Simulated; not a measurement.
# NbSiO4: one candidate of a structure search, part 2 of 2

The task: take a trial cell of NbSiO4 to zero force and stress.

DFT PBE, scalar-relativistic, plane waves, PAW.

## 4. Final relaxation

The end of the coarse run is made exact in the group found at a tolerance of 0.06 Å and reduced to its primitive cell. The moments had died out, so spin is switched off.

Contents of input.yaml:

```yaml
crystal:
  lattice:
    - [3.627105113, 0.0, 0.0]
    - [-1.8135525565, 3.1411651701, 0.0]
    - [0.0, 0.0, 5.0691842321]
  atoms:
    - { symbol: Nb, position: [0.0, 0.0, 0.0] }
    - { symbol: Si, position: [0.0, 0.0, 0.5] }
    - { symbol: O, position: [0.3333333333, 0.6666666667, 0.7742664409] }
    - { symbol: O, position: [0.3333333333, 0.6666666667, 0.2257335591] }
    - { symbol: O, position: [0.6666666667, 0.3333333333, 0.7742664409] }
    - { symbol: O, position: [0.6666666667, 0.3333333333, 0.2257335591] }
basis:
  ecutwfc: 420
kpoints:
  mp_grid: { grid: [12, 12, 8] }
hamiltonian:
  xc: pbe
scf:
  occupations: { method: gaussian, width: 0.1 }
output:
  forces: true
  stress: true
  eigenvalues: true
  write_density: true
  write_potential: true
  elf: true
  volumetric_format: npy
relax:
  adjacent_minimum: "off"
  f_tol: 0.01
  max_steps: 80
  cell: { stress_tol: 0.05 }
```

Started as:

```console
$ dft run input.yaml --threads 1 --pin off --max-ram 2560MiB --backend cpu --events-out ev --progress --plain --runs-dir out
```

Log:

```text
Warning: RAYON_NUM_THREADS=1 ignored (pool sized by the plan → 1); use --threads N
Engine: dft, x86_64-unknown-linux-gnu
Pseudopotentials: kind: paw
Pseudopotential: Nb, paw, valence charge 13, recommended cutoff 420 eV (normal), Nb.paw
Pseudopotential: Si, paw, valence charge 4, recommended cutoff 420 eV (normal), Si.paw
Pseudopotential: O, paw, valence charge 6, recommended cutoff 420 eV (normal), O.paw
Functional definition: PBE
  parameter kappa = 0.804
  parameter beta = 0.06672455060314922
  exchange = pbe_x(kappa = kappa, mu = beta*pi^2/3)
  correlation = pbe_c(beta = beta)
Crystal: 6 atoms, lattice volume = 57.755 Å³
Basis set: ecut = 420 eV, 1121 PW (Γ), exchange–correlation on 50×50×72 points (8 copies of the dense FFT grid, shifted against one another)
Bands: 27, of which v1, the nominal top of the filled ones, is band 21 counted from 1 (20 counted from 0)
Symmetry: 24 space group operations
Space group: P6/mmm (ITA 191), of the structure as read, at distance tolerance 3.9e-5 Å
k-points: 95 of 1152
Non-local potential: Nb, projectors of the file, l = 0: 3, l = 1: 2, l = 2: 2, l = 3: 1
Non-local potential: Si, projectors of the file, l = 0: 2, l = 1: 2, l = 2: 2
Non-local potential: O, projectors of the file, l = 0: 2, l = 1: 2, l = 2: 1
PAW form: soft (Blöchl's): semilocal exchange-correlation on the pseudo side does not see the compensation charge
PAW one-centre angular grid: Nb, 590 points (default); XC on 64 Gauss nodes
PAW one-centre angular grid: Si, 110 points (default); XC on 64 Gauss nodes
PAW one-centre angular grid: O, 110 points (default); XC on 64 Gauss nodes
Initial density: superposition of atomic densities (neutral atoms: chi_scale 0, normalization atom), corrected by the library's trained network
Initial wavefunctions: pseudopotential atomic-orbital guess
Functional: x = pbe(κ = 0.804, μ = 0.2195149727645171), c = pbe(β = 0.06672455060314922)
SCF iter   1: F=—  HF=-7449.405217 eV  |F-HF|=—  |Δ(HF+E_count)|=         —  Δρ=9.48e-3  dr2=2.80e-2  ethr=1.77e-3  ⟨swp⟩=6.3  Hψ=12169  notcnv=0
preconditioner: auto → Kerker (q_TF=auto, 2.577 Å⁻¹)  [metal: Δε(μ)=0.019 eV  Ē_g=9.911 eV  σ=0.100 eV  W_gap=0.11  n_scr=22 (ndim 8)  ℏωp=28.1 eV  f_vac=0.000  D(μ)=3.26/eV (n_scr^D=34)]
SCF iter   2: F=—  HF=-7449.403251 eV  |F-HF|=—  |Δ(HF+E_count)|=   1.97e-3  Δρ=4.65e-3  dr2=8.36e-3  ethr=6.83e-5  ⟨swp⟩=1.0  Hψ=3326  notcnv=0  defer=4
SCF iter   3: F=—  HF=-7449.403179 eV  |F-HF|=—  |Δ(HF+E_count)|=   7.19e-5  Δρ=7.68e-4  dr2=2.97e-4  ethr=2.04e-5  ⟨swp⟩=2.7  Hψ=4433  notcnv=0  defer=4
SCF iter   4: F=—  HF=-7449.403215 eV  |F-HF|=—  |Δ(HF+E_count)|=   3.55e-5  Δρ=1.47e-4  dr2=9.98e-6  ethr=7.24e-7  ⟨swp⟩=2.1  Hψ=3607  notcnv=0  defer=4
SCF iter   5: F=—  HF=-7449.402807 eV  |F-HF|=—  |Δ(HF+E_count)|=   4.08e-4  Δρ=4.24e-5  dr2=9.52e-7  ethr=2.43e-8  ⟨swp⟩=2.0  Hψ=3991  notcnv=0  defer=4
SCF iter   6: F=-7449.402808 eV  HF=-7449.402808 eV  |F-HF|=2.36e-8  |Δ(HF+E_count)|=   3.76e-7  Δρ=8.41e-6  dr2=6.90e-8  ethr=2.44e-10  ⟨swp⟩=11.5  Hψ=18115  notcnv=0
SCF 1 converged in 6 iterations: F = -7449.402808 eV  dr2 = 6.90e-8
relax step   1: F+E_penalty+E_count = -7449.40280775 eV  Δ(F+E_penalty+E_count) = +0.000e0 eV  max|allowed force component| = 6.018e-2 eV/Å  Δτ_max = 0.0000 Å  P = +0.707 GPa  Ω = 57.755 Å³  (6 SCF iters, dr2 threshold 1.00e-7 eV, accepted)
Crystal: 6 atoms, lattice volume = 57.992 Å³
Basis set: ecut = 420 eV, 1145 PW (Γ), exchange–correlation on 50×50×72 points (8 copies of the dense FFT grid, shifted against one another)
Initial density: handed on by an earlier stage of this run
Initial wavefunctions: those handed on with the density
iter 1 solved again at ethr=2.89e-5 eV; its pass at ethr=3.10e-3 eV (dr2=1.18e-2 eV) is discarded
SCF iter   1: F=—  HF=-7449.409062 eV  |F-HF|=—  |Δ(HF+E_count)|=         —  Δρ=4.22e-3  dr2=1.17e-2  ethr=2.89e-5  ⟨swp⟩=1.1  Hψ=12437  notcnv=0
preconditioner: auto → Kerker (q_TF=auto, 2.575 Å⁻¹)  [metal: Δε(μ)=0.023 eV  Ē_g=9.920 eV  σ=0.100 eV  W_gap=0.13  n_scr=22 (ndim 8)  ℏωp=28.0 eV  f_vac=0.000  D(μ)=3.32/eV (n_scr^D=34)]
SCF iter   2: F=—  HF=-7449.407496 eV  |F-HF|=—  |Δ(HF+E_count)|=   1.57e-3  Δρ=1.91e-3  dr2=2.65e-3  ethr=2.84e-5  ⟨swp⟩=1.0  Hψ=2565  notcnv=0
SCF iter   3: F=—  HF=-7449.406960 eV  |F-HF|=—  |Δ(HF+E_count)|=   5.36e-4  Δρ=2.64e-4  dr2=5.66e-5  ethr=6.47e-6  ⟨swp⟩=1.0  Hψ=2568  notcnv=0
SCF iter   4: F=—  HF=-7449.406546 eV  |F-HF|=—  |Δ(HF+E_count)|=   4.15e-4  Δρ=8.58e-5  dr2=3.43e-6  ethr=1.38e-7  ⟨swp⟩=2.5  Hψ=4083  notcnv=0
iter 5 did not close the SCF: its close was put off for the readings that it lacked (scf_convergence_deferred on its scf_iter line)
SCF iter   5: F=-7449.406546 eV  HF=-7449.406546 eV  |F-HF|=8.33e-9  |Δ(HF+E_count)|=   1.50e-7  Δρ=1.58e-5  dr2=1.46e-7  ethr=8.38e-9  ⟨swp⟩=2.7  Hψ=4274  notcnv=0
SCF iter   6: F=-7449.406546 eV  HF=-7449.406546 eV  |F-HF|=1.02e-9  |Δ(HF+E_count)|=   2.80e-8  Δρ=2.93e-6  dr2=5.61e-9  ethr=3.56e-10  ⟨swp⟩=6.0  Hψ=15937  notcnv=0
SCF 2 converged in 6 iterations: F = -7449.406546 eV  dr2 = 5.61e-9
relax step   2: F+E_penalty+E_count = -7449.40654561 eV  Δ(F+E_penalty+E_count) = -3.738e-3 eV  max|allowed force component| = 3.995e-2 eV/Å  Δτ_max = 0.0011 Å  P = +0.225 GPa  Ω = 57.992 Å³  energy of the carried Pulay correction = -1.184e-3 eV  (6 SCF iters, dr2 threshold 6.00e-7 eV, accepted)
Crystal: 6 atoms, lattice volume = 58.029 Å³
iter 1 solved again at ethr=1.67e-6 eV; its pass at ethr=3.10e-3 eV (dr2=6.86e-4 eV) is discarded
SCF iter   1: F=—  HF=-7449.407778 eV  |F-HF|=—  |Δ(HF+E_count)|=         —  Δρ=1.11e-3  dr2=7.03e-4  ethr=1.67e-6  ⟨swp⟩=2.0  Hψ=12016  notcnv=0
preconditioner: auto → Kerker (q_TF=auto, 2.575 Å⁻¹)  [metal: Δε(μ)=0.015 eV  Ē_g=9.894 eV  σ=0.100 eV  W_gap=0.08  n_scr=22 (ndim 8)  ℏωp=28.0 eV  f_vac=0.000  D(μ)=3.30/eV (n_scr^D=34)]
SCF iter   2: F=—  HF=-7449.407677 eV  |F-HF|=—  |Δ(HF+E_count)|=   1.00e-4  Δρ=4.64e-4  dr2=1.38e-4  ethr=1.67e-6  ⟨swp⟩=1.0  Hψ=2567  notcnv=0
SCF iter   3: F=—  HF=-7449.407239 eV  |F-HF|=—  |Δ(HF+E_count)|=   4.39e-4  Δρ=8.50e-5  dr2=6.87e-6  ethr=3.37e-7  ⟨swp⟩=1.2  Hψ=2673  notcnv=0
iter 4 did not close the SCF: its close was put off for the readings that it lacked (scf_convergence_deferred on its scf_iter line)
SCF iter   4: F=-7449.407237 eV  HF=-7449.407237 eV  |F-HF|=2.84e-7  |Δ(HF+E_count)|=   1.60e-6  Δρ=2.56e-5  dr2=5.18e-7  ethr=1.67e-8  ⟨swp⟩=2.3  Hψ=3302  notcnv=0
iter 5 did not close the SCF: its close was put off for the readings that it lacked (scf_convergence_deferred on its scf_iter line)
SCF iter   5: F=-7449.407237 eV  HF=-7449.407237 eV  |F-HF|=2.03e-8  |Δ(HF+E_count)|=   1.05e-7  Δρ=5.63e-6  dr2=3.63e-8  ethr=1.26e-9  ⟨swp⟩=2.1  Hψ=3740  notcnv=0
SCF iter   6: F=-7449.407237 eV  HF=-7449.407237 eV  |F-HF|=1.78e-9  |Δ(HF+E_count)|=   3.86e-9  Δρ=1.58e-6  dr2=2.86e-9  ethr=8.85e-11  ⟨swp⟩=5.5  Hψ=14318  notcnv=0
SCF 3 converged in 6 iterations: F = -7449.407237 eV  dr2 = 2.86e-9
relax step   3: F+E_penalty+E_count = -7449.40723691 eV  Δ(F+E_penalty+E_count) = -6.913e-4 eV  max|allowed force component| = 4.172e-3 eV/Å  Δτ_max = 0.0018 Å  P = +0.072 GPa  Ω = 58.029 Å³  energy of the carried Pulay correction = -1.368e-3 eV  (6 SCF iters, dr2 threshold 6.00e-7 eV, accepted)
[... 12 lines left out ...]
relax step   4: F+E_penalty+E_count = -7449.40713395 eV  Δ(F+E_penalty+E_count) = +1.030e-4 eV  max|allowed force component| = 7.183e-4 eV/Å  Δτ_max = 0.0004 Å  P = +0.013 GPa  Ω = 58.052 Å³  energy of the carried Pulay correction = -1.482e-3 eV  (6 SCF iters, accepted)
[... 10 lines left out ...]
relax step   5: F+E_penalty+E_count = -7449.40918204 eV  Δ(F+E_penalty+E_count) = -2.048e-3 eV  max|allowed force component| = 2.850e-4 eV/Å  Δτ_max = 0.0000 Å  P = +0.076 GPa  Ω = 58.052 Å³  stress off target by 2.57e-1 GPa  SCF on the basis re-selected at this cell (its energy is not comparable with the rows above)  (6 SCF iters)
[... 13 lines left out ...]
relax step   6: F+E_penalty+E_count = -7449.40900808 eV  Δ(F+E_penalty+E_count) = +1.740e-4 eV  max|allowed force component| = 1.451e-4 eV/Å  Δτ_max = 0.0006 Å  P = +0.008 GPa  Ω = 58.089 Å³  energy of the carried Pulay correction = -2.105e-4 eV  (6 SCF iters, dr2 threshold 1.65e-7 eV, accepted)
iter 1 solved again at ethr=1.58e-8 eV; its pass at ethr=3.10e-3 eV (dr2=6.49e-6 eV) is discarded
SCF iter   1: F=—  HF=-7449.409688 eV  |F-HF|=—  |Δ(HF+E_count)|=         —  Δρ=1.56e-5  dr2=5.73e-8  ethr=1.58e-8  ⟨swp⟩=3.3  Hψ=18950  notcnv=0
preconditioner: auto → Kerker (q_TF=auto, 2.574 Å⁻¹)  [metal: Δε(μ)=0.008 eV  Ē_g=9.892 eV  σ=0.100 eV  W_gap=0.05  n_scr=22 (ndim 8)  ℏωp=28.0 eV  f_vac=0.000  D(μ)=3.29/eV (n_scr^D=34)]
SCF iter   2: F=—  HF=-7449.409277 eV  |F-HF|=—  |Δ(HF+E_count)|=   4.11e-4  Δρ=6.48e-6  dr2=1.06e-8  ethr=1.40e-10  ⟨swp⟩=2.7  Hψ=4977  notcnv=0
SCF iter   3: F=—  HF=-7449.409277 eV  |F-HF|=—  |Δ(HF+E_count)|=   4.41e-9  Δρ=4.08e-6  dr2=3.89e-9  ethr=2.58e-11  ⟨swp⟩=1.0  Hψ=2566  notcnv=0
iter 4 did not close the SCF: its close was put off for the readings that it lacked (scf_convergence_deferred on its scf_iter line)
SCF iter   4: F=-7449.409277 eV  HF=-7449.409277 eV  |F-HF|=2.82e-11  |Δ(HF+E_count)|=   3.33e-9  Δρ=3.27e-7  dr2=4.52e-11  ethr=9.48e-12  ⟨swp⟩=2.1  Hψ=3675  notcnv=0
iter 5 did not close the SCF: its close was put off for the readings that it lacked (scf_convergence_deferred on its scf_iter line)
SCF iter   5: F=-7449.409277 eV  HF=-7449.409277 eV  |F-HF|=1.82e-12  |Δ(HF+E_count)|=  1.82e-12  Δρ=6.42e-8  dr2=2.31e-12  ethr=1.00e-12  ⟨swp⟩=1.0  Hψ=2565  notcnv=0
iter 6 did not close the SCF: its close was put off for the readings that it lacked (scf_convergence_deferred on its scf_iter line)
SCF iter   6: F=-7449.409277 eV  HF=-7449.409277 eV  |F-HF|=1.82e-12  |Δ(HF+E_count)|=  9.09e-13  Δρ=1.99e-8  dr2=3.19e-13  ethr=1.00e-12  ⟨swp⟩=1.0  Hψ=2565  notcnv=0
iter 7 did not close the SCF: its close was put off for the readings that it lacked (scf_convergence_deferred on its scf_iter line)
SCF iter   7: F=-7449.409277 eV  HF=-7449.409277 eV  |F-HF|=9.09e-13  |Δ(HF+E_count)|=    0.00e0  Δρ=4.11e-9  dr2=2.05e-14  ethr=1.00e-12  ⟨swp⟩=1.0  Hψ=2565  notcnv=0
SCF iter   8: F=-7449.409277 eV  HF=-7449.409277 eV  |F-HF|=9.09e-13  |Δ(HF+E_count)|=  1.82e-12  Δρ=1.52e-9  dr2=1.88e-15  ethr=1.00e-12  ⟨swp⟩=2.5  Hψ=7109  notcnv=0
SCF 7 converged in 8 iterations: F = -7449.409277 eV  dr2 = 1.88e-15
relax step   7: F+E_penalty+E_count = -7449.40927677 eV  Δ(F+E_penalty+E_count) = -2.687e-4 eV  max|allowed force component| = 1.710e-4 eV/Å  Δτ_max = 0.0000 Å  P = +0.011 GPa  Ω = 58.089 Å³  stress off target by 2.30e-2 GPa  SCF on the basis re-selected at this cell (its energy is not comparable with the rows above)  (8 SCF iters)
basis re-selected at this cell: Δ(F+E_penalty+E_count) = -2.687e-4 eV, ΔP = +0.003 GPa vs the last step (what re-selecting the basis moved, of the pressure what is left beyond the Pulay correction that the steps carried, after the strain that the cell walked since its last selection, with what the two solves' SCF thresholds leave and, on support functions, any second-order correction that the steps lacked; it is no measure of the basis error at this ecutwfc). This SCF's stress stands 2.30e-2 GPa from its target on what of the cell is left free (relax.cell.stress_tol is 5.00e-2 GPa) and its largest allowed force component is 1.71e-4 eV/Å (relax.f_tol is 1.00e-2 eV/Å): within both
SCF converged after 8 iterations
Free energy (F): -7449.409277 eV
Harris-Foulkes:  -7449.409277 eV  (|F-HF|=9.09e-13)
Internal energy: -7449.392806 eV  (E = F + TS)
E sigma→0 (E₀):  -7449.401042 eV
Entropy (-TS):   -0.016470 eV (-2.745 meV/atom)
Fermi energy:    12.053496 eV
--- Per-component energies (eV) ---
  E_band       = -45.517088
  E_kinetic    = 1120.898220
  E_local      = -2080.263064  (includes V_loc(G=0)·N_el)
  E_nonlocal   = 335.462214
  E_hartree    = 727.961220
  E_xc         = -523.348039
  E_vxc        = -633.091273  (∫ρ·V_xc dr)
  E_paw        = -4211.353715  (= ΣΔE_a)
  E_vpaw       = -244.454887  (= ΣTr[D̂ρ^β])
  E_aug_tail   = 0.009262  (compensation charges beyond the density's cutoff)
  E_ewald      = -2818.758905
  E_smearing   = -0.016470  (= −TS)
  E_closure    = -0.000000  (closes the sum)
  Σ components = -7449.409277   (vs F -7449.409277, Δ=0.00e0)
--- Forces (eV/Å), atoms counted from 1 ---
  atom   1  Nb    -0.00000000     0.00000000     0.00000000
  atom   2  Si    -0.00000000     0.00000000     0.00000000
  atom   3  O     -0.00000000    -0.00000000    -0.00017103
  atom   4  O     -0.00000000    -0.00000000     0.00017103
  atom   5  O      0.00000000     0.00000000    -0.00017103
  atom   6  O      0.00000000     0.00000000     0.00017103
  max |Σ_I F_I| component: 7.40e-17 eV/Å
--- Stress (GPa, compression-positive) ---
        0.004737       0.000000       0.000000
       -0.000000       0.004737       0.000000
        0.000000       0.000000       0.022985
  P = ⅓ Tr σ = 0.0108 GPa (0.108 kbar)
--- Band table (eV; the first three rows and the last of 95) ---
  k-point 0: bands = ["-43.9432", "-20.0163", "-19.8386", "-19.8386", "-8.5261", "-6.9184", "-3.9388", "-3.0172", "2.8337", "5.5937", "5.5937", "7.5532", "7.5532", "8.9893", "8.9893", "9.2714", "9.4058", "9.7721", "10.0219", "10.0219", "12.3876", "13.0725", "14.6189", "14.6189", "14.6742", "16.1365", "16.1365"]
  k-point 1: bands = ["-43.9431", "-20.0173", "-19.8385", "-19.8385", "-8.4879", "-6.9753", "-3.9218", "-3.0397", "2.9997", "5.6181", "5.6181", "7.5081", "7.5081", "8.7876", "8.8877", "8.8877", "9.4869", "9.8522", "10.1560", "10.1560", "12.2874", "12.9974", "14.6624", "14.6624", "15.1299", "16.1066", "16.1066"]
  k-point 2: bands = ["-43.9431", "-20.0196", "-19.8385", "-19.8385", "-8.3828", "-7.1244", "-3.8768", "-3.0979", "3.4786", "5.6817", "5.6817", "7.3961", "7.3961", "7.7011", "8.7028", "8.7028", "9.7112", "10.1454", "10.4213", "10.4213", "12.0200", "12.6218", "14.7673", "14.7673", "16.0345", "16.0345", "16.2329"]
  k-point 94: bands = ["-43.9291", "-19.9788", "-19.9788", "-19.9584", "-6.1085", "-6.1085", "-5.7807", "-5.7807", "3.7876", "4.3771", "7.9720", "7.9720", "8.2266", "8.2266", "9.0130", "9.0130", "9.2552", "9.2552", "9.9896", "10.3134", "12.7636", "13.0500", "14.9150", "14.9150", "15.4867", "15.4867", "17.1416"]
--- Relaxed structure (5 steps of the walk, 5 accepted, 2 SCFs on fresh bases) ---
  F+E_penalty+E_count = -7449.40927677 eV   max|allowed force component| = 1.710e-4 eV/Å   (the final SCF, on the basis selected at the relaxed cell)
  cell:  # Å, volume = 58.0889 Å³
    - [3.620764869909157, 1.2236195882692318e-34, -2.710788010934914e-34]
    - [-1.8103824349545785, 3.135674358471588, 8.337026095243627e-35]
    - [-4.630454975564308e-34, -1.6838018092961124e-34, 5.116367251272882]
  atoms:
    - { symbol: Nb, position: [1.0234800605322852e-35, 1.586037667554185e-35, -3.217223493417518e-86] }
    - { symbol: Si, position: [-1.2774552632973244e-34, 1.2028339357961277e-35, 0.5] }
    - { symbol: O, position: [0.3333333333333333, 0.6666666666666666, 0.7746212869539855] }
    - { symbol: O, position: [0.3333333333333333, 0.6666666666666666, 0.22537871304601453] }
    - { symbol: O, position: [0.6666666666666666, 0.3333333333333333, 0.7746212869539855] }
    - { symbol: O, position: [0.6666666666666666, 0.3333333333333333, 0.22537871304601453] }
```

It took 2.2 min on 1 thread of Intel Xeon at 2.50GHz (Skylake/Cascade Lake), shared host; peak memory 0.45 GiB.

Step by step:

```csv
step,E - E(step 1) (eV/cell),largest force component (eV/Å),pressure (GPa),volume (Å³)
1,0.0000,0.0602,0.71,57.75
2,-0.0037,0.0400,0.23,57.99
3,-0.0044,0.0042,0.07,58.03
4,-0.0043,0.0007,0.01,58.05
5,-0.0064,0.0003,0.08,58.05
6,-0.0062,0.0001,0.01,58.09
7,-0.0065,0.0002,0.01,58.09
```

Step 1 is the start. Steps 5, 7 each repeat the geometry before them on a plane-wave basis chosen anew, so the energy can jump there without any move.

|  | before | after | change |
| --- | --- | --- | --- |
| a (Å) | 3.627 | 3.621 | -0.2 % |
| b (Å) | 3.627 | 3.621 | -0.2 % |
| c (Å) | 5.069 | 5.116 | +0.9 % |
| volume (Å³/atom) | 9.63 | 9.68 | +0.6 % |
| shortest distance (Å) | 2.094 | 2.090 | -0.2 % |
| space group (0.01 Å) | P6/mmm | P6/mmm | same |

The run keeps the 24 symmetry operations of the start, so it could not have lowered the symmetry.

Density in a lattice plane of the grid's cell (edges 3.62 and 5.12 Å, at 0.000 of the third edge), which holds Nb and Si.

Values in e/Å³, 12 rows by 8 columns:
```
4.86 3.12 0.59 0.20 0.19 0.20 0.59 3.12
1.50 0.78 0.28 0.28 0.32 0.28 0.28 0.78
0.46 0.33 0.22 0.27 0.34 0.27 0.22 0.33
0.50 0.39 0.23 0.19 0.21 0.19 0.23 0.39
0.28 0.35 0.25 0.12 0.10 0.12 0.25 0.35
0.03 0.21 0.24 0.10 0.07 0.10 0.24 0.21
0.28 0.35 0.25 0.12 0.10 0.12 0.25 0.35
0.50 0.39 0.23 0.19 0.21 0.19 0.23 0.39
0.46 0.33 0.22 0.27 0.34 0.27 0.22 0.33
1.50 0.78 0.28 0.28 0.32 0.28 0.28 0.78
4.86 3.12 0.59 0.20 0.19 0.20 0.59 3.12
4.14 4.61 0.96 0.16 0.12 0.16 0.96 4.61
```
Columns run along the first of these edges and rows up along the second, over one cell in 8 and 12 even steps from the bottom left corner. Atoms in the plane (fractional): Nb at (0.00, 0.00), Si at (1.00, 0.50).

ELF in the same plane.

Values, 12 rows by 8 columns:
```
0.69 0.73 0.25 0.09 0.08 0.09 0.25 0.73
0.63 0.36 0.10 0.12 0.11 0.12 0.10 0.36
0.54 0.37 0.14 0.11 0.09 0.11 0.14 0.37
0.88 0.77 0.30 0.09 0.08 0.09 0.30 0.77
0.71 0.72 0.52 0.10 0.05 0.10 0.52 0.72
0.90 0.58 0.54 0.11 0.04 0.11 0.54 0.58
0.71 0.72 0.52 0.10 0.05 0.10 0.52 0.72
0.88 0.77 0.30 0.09 0.08 0.09 0.30 0.77
0.54 0.37 0.14 0.11 0.09 0.11 0.14 0.37
0.63 0.36 0.10 0.12 0.11 0.12 0.10 0.36
0.69 0.73 0.25 0.09 0.08 0.09 0.25 0.73
0.04 0.72 0.45 0.06 0.05 0.06 0.45 0.72
```
Columns run along the first of these edges and rows up along the second, over one cell in 8 and 12 even steps from the bottom left corner. Atoms in the plane (fractional): Nb at (0.00, 0.00), Si at (1.00, 0.50).

Both are smooth fields of the valence electrons: close to the nuclei they are not physical.

Outside the cores ELF peaks at 0.89 in the shell around Si, 0.8 Å from Si; 0.87 beside O, off the lines to its neighbours, 0.6 Å from O; 0.84 in the shell around O, 0.6 Å from O.

## 5. Changed: hubbard.sites [{species: Nb, l: d, u_eff: 3.0}], hubbard.double_counting fll, ecutwfc left out

Contents of input.yaml:

```yaml
crystal:
  lattice:
    - [3.6207648699, 0.0, 0.0]
    - [-1.810382435, 3.1356743585, 0.0]
    - [0.0, 0.0, 5.1163672513]
  atoms:
    - { symbol: Nb, position: [0.0, 0.0, 0.0] }
    - { symbol: Si, position: [0.0, 0.0, 0.5] }
    - { symbol: O, position: [0.3333333333, 0.6666666667, 0.774621287] }
    - { symbol: O, position: [0.3333333333, 0.6666666667, 0.225378713] }
    - { symbol: O, position: [0.6666666667, 0.3333333333, 0.774621287] }
    - { symbol: O, position: [0.6666666667, 0.3333333333, 0.225378713] }
kpoints:
  mp_grid: { grid: [12, 12, 8] }
hamiltonian:
  xc: pbe
  hubbard: { sites: [{ species: Nb, l: d, u_eff: 3.0 }], double_counting: fll }
scf:
  occupations: { method: gaussian, width: 0.1 }
output:
  forces: true
  eigenvalues: true
  stress: true
```

Started as:

```console
$ dft run input.yaml --threads 1 --pin off --max-ram 2560MiB --backend cpu --events-out ev --progress --plain --runs-dir out
```

Log, cut to the lines that bear on the results:

```text
Warning: RAYON_NUM_THREADS=1 ignored (pool sized by the plan → 1); use --threads N
Nb: projections on atomic orbitals take those of the free atom [Ar 3d10] 4s2 4p6 4d4 5s1, of charge +0.00 (hamiltonian.pseudopotentials.projection_atoms); the dataset's partial waves leave at most 4.9e-6 of an orbital's norm unspanned inside its sphere
[...]
  atom   4  O     -0.00000000    -0.00000000     0.07098897
  atom   5  O      0.00000000     0.00000000    -0.07098897
  atom   6  O      0.00000000     0.00000000     0.07098897
[...]
--- Stress (GPa, compression-positive) ---
        1.244897      -0.000000       0.000000
       -0.000000       1.244897       0.000000
        0.000000       0.000000      -1.063386
  P = ⅓ Tr σ = 0.4755 GPa (4.755 kbar)
--- Band table (eV; the first three rows and the last of 95) ---
[... band rows left out ...]
[...]
Occupation matrices written to <dir>
```

Run time: 29 s. Hardware: 1 thread of Intel Xeon at 2.50GHz (Skylake/Cascade Lake), shared host; peak memory 0.53 GiB.

| run | ending | energy change | pressure (GPa) | gap (eV) | force (eV/Å) | cycles | time |
| --- | --- | --- | --- | --- | --- | --- | --- |
| step 4 | converged | 0 | 0.0 | 0.00 | 0.00 | - | 2.2 min |
| variant | converged | +542.5 meV/atom (Hubbard term changed: no physical gain or loss) | 0.5 | 0.00 | 0.07 | 9 | 29 s |

Changing the Hubbard U and double counting of the Hubbard term moves the energy by +542.5 meV/atom, and the pressure goes from 0.0 to 0.5 GPa and the largest force goes from 0.00 to 0.07 eV/Å. The U term adds an energy of its own, so the shift says nothing about which run is better.

## 6. What came out

This closing draws on all 2 parts. Changes of volume or cell count from the first structure of part 1.

| quantity | value |
| --- | --- |
| symmetry at the end (tolerance 0.05 Å) | space group P6/mmm (No. 191) |
| conventional cell | a = 3.621 Å, b = 3.621 Å, c = 5.116 Å, α = 90.00°, β = 90.00°, γ = 120.00° |
| volume | 9.68 Å³/atom |
| energy over the elements (uncorrected; H, N, O, F and Cl as molecules) | -0.24 eV/atom |
| gap on the mesh | none (metal) |

**Reading.** The space group P6/mmm (No. 191) is kept, and the volume per atom shrinks by 6.5 % from the first guess. A negative formation energy is needed for stability but isn't enough; other structures and compounds were not set against it here. No finished test with a distortion of lower symmetry is shown, so the end may be a saddle point. Some metallic runs here have no spin polarisation while others do; where cell and settings agree, the difference is what magnetism gains. Other magnetic orders were not searched.
